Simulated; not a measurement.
**CHGeO+ (singlet): one geometry, many settings**

What do other methods and options give for CHGeO+ (singlet) at this geometry, and how long do they take?

Program: an electronic-structure code, Gaussian basis. Level of theory: the settings change from run to run. These are calculated values, not measurements.

22 further runs of the same task are left out: 8 that didn't finish, 14 set aside as unsound or not needed. Runs told in other sessions of the task aren't counted.

### 1 What is computed

The geometry is a PBE0/def2-TZVP stationary point (not a proven minimum) of the parent state, kept for this charge and spin. No spin-orbit coupling is included. The filled d shell of Ge may be among the frozen orbitals whatever the setting's name suggests.

4 atoms, charge 1, spin multiplicity 1.

Atoms are counted from 1 here; the program's logs count them from 0.

Bond lengths: C1–O2 1.126 Å, Ge3–H4 1.600 Å.

### 2 NEVPT2(4,8)/STO-3G

in.yaml reads:

```yaml
crystal:
  periodic: [false, false, false]
  atoms:
    - {symbol: C, position_ang: [0.000000, -0.012354, 2.913288]}
    - {symbol: O, position_ang: [0.000000, 0.034705, 1.788286]}
    - {symbol: Ge, position_ang: [0.000000, -0.027169, -0.866924]}
    - {symbol: H, position_ang: [0.000000, 1.554329, -0.623801]}
basis:
  gaussian: {orbitals: STO-3G}
total_charge: 1
correlation: {method: sc_nevpt2, electrons: valence, active_space: {window: {electrons: 4, orbitals: 8}}}
```

Launch:

```bash
> dft run in.yaml --threads 1 --pin off --events-out ev --progress --plain --max-ram 2393MiB
```

Output:

```text
Functional definition: HF
  name "HF"
  cite "Fock, Z. Phys. 61, 126 (1930) doi:10.1007/BF01340294"
  parent pbe
  exchange = exact_x
  correlation = 0
327 factors; integrals over basis functions are off by at most 3.0e-5 eV
mean field evaluation 1: about -58863.7975 eV, gradient 2.9e1 eV
mean field evaluation 2: about -58863.8275 eV, gradient 2.9e1 eV
mean field evaluation 4: about -58866.3700 eV, gradient 9.8e-1 eV
mean field evaluation 8: about -58866.3746 eV, gradient 3.5e-2 eV
mean field -58866.37461472 eV, -2163.2993660293 hartree, gradient 7.0e-7 eV, S^2 0.000000; 0 other end points of the search recorded, 0 dependent functions left out
reference -58866.37461472 eV, -2163.2993660293 hartree; 23, 23 occupied and 6, 6 virtual orbitals, 327 factors
state -58868.38822615 eV, -2163.3733648844 hartree
state -58868.38822615 eV, -2163.3733648844 hartree; corrected -58870.09426761 eV, -2163.4360607516 hartree
Total energy: -58870.09426761 eV, -2163.4360607516 hartree
```

It took 2.2 s on 1 thread of Arm Neoverse N1, shared host.

From the report: 394 determinants; active occupations 1.95, 1.95, 0.05, 0.05, 0.00, 0.00, 0.00, 0.00.

### 3 CCSD(T) on UHF/cc-pVDZ

in.yaml, as its differences from that of step 2:

```diff
@@ -8,4 +8,6 @@
 basis:
-  gaussian: {orbitals: STO-3G}
+  gaussian: {orbitals: cc-pVDZ}
 total_charge: 1
-correlation: {method: sc_nevpt2, electrons: valence, active_space: {window: {electrons: 4, orbitals: 8}}}
+magnetization: {spin_polarized: true, initial_magnetization: 0}
+correlation: {method: ccsd_t, electrons: outside_noble_gas}
+scf: {lower_state_search: off}
```

Same command.

Output, cut to the lines that bear on the results:

```text
Functional definition: HF
  name "HF"
  cite "Fock, Z. Phys. 61, 126 (1930) doi:10.1007/BF01340294"
  parent pbe
[...]
636 factors; integrals over basis functions are off by at most 1.2e-3 eV
[...]
mean field -59548.32099901 eV, -2188.3604334118 hartree, gradient 7.2e-7 eV, S^2 0.000000; 0 other end points of the search recorded, 0 dependent functions left out
16 core orbitals not correlated: weight in the atoms' cores, before any rotation towards them, 1.000 or more for the frozen orbitals, at most 0.000 for the correlated occupied ones
reference -59548.32099901 eV, -2188.3604334118 hartree; 7, 7 occupied and 37, 37 virtual orbitals, 636 factors
second order -9.19184103 eV of doubles, -0.00000000 eV of singles
cycle   1  -9.45453328 eV  change   -2.6e-1 eV  update   1.1e-1
[...]
cycle  11  -10.01806687 eV  change   -6.4e-6 eV  update   1.1e-5
perturbative correction -0.31749871 eV, -0.0116678622 hartree
Total energy: -59558.65656458 eV, -2188.7402584410 hartree
Checks for a lower state left out: stability, starts, cluster_reference, orbital_swaps, neighbouring_geometries, increment
```

Wall time 3.1 s (1 thread of Arm Neoverse N1, shared host).

From the report: ⟨S²⟩ of the determinant 0.000 (pure singlet: 0.00); correlation -10.3356 eV; T1 0.018; largest double amplitude 0.08.

### 4 MP2 on UHF/6-31G

in.yaml, as its differences from that of step 3:

```diff
@@ -8,6 +8,6 @@
 basis:
-  gaussian: {orbitals: cc-pVDZ}
+  gaussian: {orbitals: 6-31G}
 total_charge: 1
 magnetization: {spin_polarized: true, initial_magnetization: 0}
-correlation: {method: ccsd_t, electrons: outside_noble_gas}
-scf: {lower_state_search: off}
+correlation: {method: mp2, electrons: valence}
+output: {forces: true}
```

Same command.

Output, cut to the lines that bear on the results:

```text
Functional definition: HF
  name "HF"
  cite "Fock, Z. Phys. 61, 126 (1930) doi:10.1007/BF01340294"
  parent pbe
[...]
485 factors; integrals over basis functions are off by at most 5.8e-4 eV
[...]
mean field -59537.88033901 eV, -2187.9767462339 hartree, gradient 6.8e-6 eV, S^2 0.000000; 6 other end points of the search recorded, 0 dependent functions left out
11 core orbitals not correlated: weight in the atoms' cores, before any rotation towards them, 1.000 or more for the frozen orbitals, at most 0.000 for the correlated occupied ones
reference -59537.88033901 eV, -2187.9767462339 hartree; 12, 12 occupied and 26, 26 virtual orbitals, 485 factors
second order -10.69849248 eV of doubles, -0.00000000 eV of singles
[...]
Total energy: -59548.57883149 eV, -2188.3699085809 hartree
Atom 0 at     0.000000    -0.012354     2.913288 Å, force     0.000000    -0.242353     6.393321 eV/Å
Atom 1 at     0.000000     0.034705     1.788286 Å, force    -0.000000     0.201191    -6.745922 eV/Å
Atom 2 at     0.000000    -0.027169    -0.866924 Å, force    -0.000000     0.030650     0.388451 eV/Å
Atom 3 at     0.000000     1.554329    -0.623801 Å, force    -0.000000     0.010513    -0.035851 eV/Å
Dipole moment:     0.000000     0.072042    -0.590050 e Å
```

Run time: 3.6 s. Hardware: 1 thread of Arm Neoverse N1, shared host.

From the report: ⟨S²⟩ of the determinant 0.000 (pure singlet: 0.00).

### 5 CCSD on RHF/def2-SVP

in.yaml, as its differences from that of step 4:

```diff
@@ -8,6 +8,5 @@
 basis:
-  gaussian: {orbitals: 6-31G}
+  gaussian: {orbitals: def2-SVP}
 total_charge: 1
-magnetization: {spin_polarized: true, initial_magnetization: 0}
-correlation: {method: mp2, electrons: valence}
-output: {forces: true}
+magnetization: {spin_polarized: false}
+correlation: {method: ccsd, electrons: outside_noble_gas}
```

Launched as before.

Output, cut to the lines that bear on the results:

```text
Functional definition: HF
  name "HF"
  cite "Fock, Z. Phys. 61, 126 (1930) doi:10.1007/BF01340294"
  parent pbe
[...]
641 factors; integrals over basis functions are off by at most 1.4e-3 eV
[...]
mean field -59539.16358978 eV, -2188.0239048297 hartree, gradient 2.5e-6 eV, S^2 0.000000; 0 other end points of the search recorded, 0 dependent functions left out
16 core orbitals not correlated: weight in the atoms' cores, before any rotation towards them, 1.000 or more for the frozen orbitals, at most 0.000 for the correlated occupied ones
reference -59539.16358978 eV, -2188.0239048297 hartree; 7, 7 occupied and 42, 42 virtual orbitals, 641 factors
second order -9.20734281 eV of doubles, -0.00000000 eV of singles
cycle   1  -9.44944884 eV  change   -2.4e-1 eV  update   1.1e-1
[...]
cycle  11  -10.01167406 eV  change   -1.1e-5 eV  update   1.0e-5
Total energy: -59549.17526383 eV, -2188.3918270652 hartree
```

It took 1.8 s on 1 thread of Arm Neoverse N1, shared host.

From the report: correlation -10.0117 eV; T1 0.018; largest double amplitude 0.08.

### 6 HF/6-31G

in.yaml, as its differences from that of step 5:

```diff
@@ -8,5 +8,7 @@
 basis:
-  gaussian: {orbitals: def2-SVP}
+  gaussian: {orbitals: 6-31G, point_charges: [{charge: 0.50, position_ang: [3.157, -0.246, 0.945]}]}
 total_charge: 1
 magnetization: {spin_polarized: false}
-correlation: {method: ccsd, electrons: outside_noble_gas}
+hamiltonian: {xc: hf}
+accuracy: high
+output: {forces: true, orbitals: {seedname: orbitals}}
```

Same command.

Output, cut to the lines that bear on the results:

```text
Functional definition: HF
  name "HF"
  cite "Fock, Z. Phys. 61, 126 (1930) doi:10.1007/BF01340294"
  parent pbe
[...]
860 factors; integrals over basis functions are off by at most 7.1e-9 eV
[...]
mean field -59535.89333178 eV, -2187.9037250648 hartree, gradient 1.9e-8 eV, S^2 0.000000; 0 other end points of the search recorded, 0 dependent functions left out
[...]
reference -59535.89333178 eV, -2187.9037250648 hartree; 23, 23 occupied and 26, 26 virtual orbitals, 860 factors
Total energy: -59535.89333178 eV, -2187.9037250648 hartree
Atom 0 at     0.000000    -0.012354     2.913288 Å, force    -0.187733    -0.072591     2.571391 eV/Å
Atom 1 at     0.000000     0.034705     1.788286 Å, force     0.208299     0.040398    -2.910097 eV/Å
Atom 2 at     0.000000    -0.027169    -0.866924 Å, force    -0.407005     0.356208     0.231819 eV/Å
Atom 3 at     0.000000     1.554329    -0.623801 Å, force    -0.061988    -0.265080    -0.096106 eV/Å
Dipole moment:    -0.111022     0.107030    -0.447269 e Å
```

It took 2.3 s on 1 thread of Arm Neoverse N1, shared host.

### 7 BCCD(T) on UHF/cc-pVDZ

in.yaml reads:

```yaml
crystal:
  periodic: [false, false, false]
  atoms:
    - {symbol: C, position_ang: [0.000000, -0.012354, 2.913288]}
    - {symbol: O, position_ang: [0.000000, 0.034705, 1.788286]}
    - {symbol: Ge, position_ang: [0.000000, -0.027169, -0.866924]}
    - {symbol: H, position_ang: [0.000000, 1.554329, -0.623801]}
basis:
  gaussian: {orbitals: cc-pVDZ}
total_charge: 1
magnetization: {spin_polarized: true, initial_magnetization: 0}
correlation: {method: bccd_t, electrons: outside_noble_gas}
accuracy: high
output: {forces: true}
```

The command is unchanged.

Output, cut to the lines that bear on the results:

```text
Functional definition: HF
  name "HF"
  cite "Fock, Z. Phys. 61, 126 (1930) doi:10.1007/BF01340294"
  parent pbe
[...]
1191 factors; integrals over basis functions are off by at most 4.7e-9 eV
[...]
mean field -59548.32112562 eV, -2188.3604380646 hartree, gradient 1.3e-8 eV, S^2 0.000000; 6 other end points of the search recorded, 0 dependent functions left out
determinant -59548.32112562 eV, -2188.3604380646 hartree, with singles and doubles -59558.33946838 eV, -2188.7286053706 hartree
determinant -59546.10569394 eV, -2188.2790224522 hartree, with singles and doubles -59555.63791212 eV, -2188.6293250090 hartree
determinant -59545.42481695 eV, -2188.2540006842 hartree, with singles and doubles -59554.99097052 eV, -2188.6055503439 hartree
16 core orbitals not correlated: weight in the atoms' cores, before any rotation towards them, 1.000 or more for the frozen orbitals, at most 0.000 for the correlated occupied ones
reference -59548.32112562 eV, -2188.3604380646 hartree; 7, 7 occupied and 37, 37 virtual orbitals, 1191 factors
second order -9.19187661 eV of doubles, -0.00000000 eV of singles
cycle   1  -9.98054775 eV  change    3.8e-2 eV  update   1.6e-2
[...]
cycle  20  -9.98397584 eV  change   7.2e-10 eV  update  8.8e-10
perturbative correction -0.35570209 eV, -0.0130718106 hartree
[...]
Total energy: -59558.66080355 eV, -2188.7404142200 hartree
Atom 0 at     0.000000    -0.012354     2.913288 Å, force    -0.000000    -0.134409     3.490696 eV/Å
Atom 1 at     0.000000     0.034705     1.788286 Å, force     0.000000     0.100094    -3.731494 eV/Å
Atom 2 at     0.000000    -0.027169    -0.866924 Å, force    -0.000000     0.221495     0.309508 eV/Å
Atom 3 at     0.000000     1.554329    -0.623801 Å, force     0.000000    -0.187179    -0.068711 eV/Å
Dipole moment:     0.000000     0.047668    -0.585463 e Å
```

It took 51 s on 1 thread of Arm Neoverse N1, shared host; peak memory 0.46 GiB.

From the report: ⟨S²⟩ of the determinant 0.000 (pure singlet: 0.00); correlation -10.3397 eV; largest double amplitude 0.08.

### 8 The runs in one table

Where basis and cores are those of an earlier RCCSDT(Q)/cc-pVDZ run (-59558.7062 eV), and the records show the same count of frozen orbitals and kind of state, the miss against it is given; a blank cell means that this couldn't be shown.

```
                           level         correlated  functions  energy (eV)  from RCCSDT(Q) (meV)   time
              NEVPT2(4,8)/STO-3G            valence         29  -58870.0943                        2.2 s
          CCSD(T) on UHF/cc-pVDZ  outside noble gas         60  -59558.6566                  49.7  3.1 s
                MP2 on UHF/6-31G            valence         49  -59548.5788                        3.6 s
            CCSD on RHF/def2-SVP  outside noble gas         65  -59549.1753                        1.8 s
HF/6-31G (beside a point charge)                            49  -59535.8933                        2.3 s
          BCCD(T) on UHF/cc-pVDZ  outside noble gas         60  -59558.6608                  45.4   51 s
```

### 9 Summary of results

| quantity | value |
| --- | --- |
| runs | 6 |
| quickest | CCSD on RHF/def2-SVP, 1.8 s |
| slowest | BCCD(T) on UHF/cc-pVDZ, 51 s |

In words: Total energies in different bases, with other cores or another treatment of relativity can't be set against each other. «valence» and «outside noble gas» are the program's key words; the logs give how many orbitals each freezes, and for Ga to Kr the 3d shell needn't follow the word's plain sense. BCCD(T) on UHF/cc-pVDZ took 29 times as long as CCSD on RHF/def2-SVP; the jobs differ in more than the method. Among the correlated runs with a miss given, it spans +45 to +50 meV.
